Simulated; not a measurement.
# Tl⁴⁺ in [Xe] 4f14 5d9: an all-electron calculation

What are the levels of the thallium ion Tl4+, how large are its shells, and how does its energy divide?

Program: a radial shooting solver on a logarithmic mesh, Libxc functionals. Level of theory: scalar-relativistic Kohn-Sham, LDA (Slater exchange, Perdew-Wang correlation), spin-polarised, spherical densities, point nucleus; open shells are filled with parallel spins first. These are calculated values, not measurements, unless marked.

### Step 1. The system

| Property | Result |
| --- | --- |
| element | thallium (Z = 81) |
| charge | +4 |
| electrons | 77 |
| configuration | [Xe] 4f14 5d9 |

The outer shells:

Tl⁴⁺
```
[Xe] core
4f [↑↓][↑↓][↑↓][↑↓][↑↓][↑↓][↑↓]
5d [↑↓][↑↓][↑↓][↑↓][↑ ]
```

### Step 2. The run

Input:

```text
Z 81
configuration [Xe] 4f14 5d9
relativity scalar-relativistic
functional lda,pw
spin polarised
nucleus point
c 137.035999084
```

Q: Predict the outcome of this run.

The runs gave:

```
                        quantity                     value
                    total energy       -20230.9629 hartree
exchange-correlation share of it                    1.81 %
                            −T/E                    1.1265
          highest occupied level       5d down, -59.380 eV
    most extended occupied level  5d down, <r> = 1.30 bohr
 radius at density 0.001 e/bohr³                 3.04 bohr
    maxima of the radial density                         4
         ionisation energy, NIST            62.6 (exp.) eV
```

**Reading.** The radial density shows 4 maxima for 5 occupied principal shells; where shells overlap, one shows as a shoulder or not at all. Relativity lifts −T/E to 1.126. Minus the highest eigenvalue, 59.380 eV, is 95 % of the tabulated ionisation energy (62.6 eV). Open shells are spherical and high-spin; term and fine-structure splittings are not resolved. Spin-orbit splitting is averaged out at the scalar-relativistic level.

**Sources of the measured values.**

From NIST: ionisation energy of Tl⁴⁺ 62.6 ± 0.4 eV.

Cost: the run behind this needed 0.37 s of wall time on one thread (processor not recorded).
